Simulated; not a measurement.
## TiNbC2: equation of state with LDA

TiNbC2:

```
CELL_PARAMETERS angstrom
1.56522 0.90368 5.09669
-1.56522 0.90368 5.09669
0.00000 -1.80736 5.09669
ATOMIC_POSITIONS crystal
Nb 0.00000 0.00000 0.00000
Ti 0.50000 0.50000 0.50000
C 0.24757 0.24757 0.24757
C 0.75243 0.75243 0.75243
```

The cell comes from a database or a generator and needn't be the stable form of this composition.

```json
{"Program": "unnamed code", "Task": "equation of state", "Functional": "LDA", "Potentials or basis": "built-in PAW", "Cutoff": "420 eV", "Density cutoff": "1680 eV", "k mesh": "10 × 10 × 10", "Occupations": "fermi-dirac, width 0.05 eV", "Spin": "no spin polarisation"}
```

| Quantity | Value |
| --- | --- |
| Equilibrium volume | 10.27 Å³/atom |
| Bulk modulus at fixed shape and positions | 311 GPa |
| Pressure derivative of the bulk modulus | 4.2 |

Energy against volume, from the lowest point:
```tsv
volume (Å³/atom)	energy (meV/atom)
10.165	0.12
10.381	0.00
10.597	8.27
10.814	24.04
11.030	46.57
11.246	75.16
11.462	109.17
```

All runs of the series together: 24 s on 2 threads of Arm Neoverse V1, with other jobs on the host.

Caveat: the cell was scaled at fixed shape and fractional positions, which overstates the stiffness of a crystal with free parameters, most of all of layers and chains.
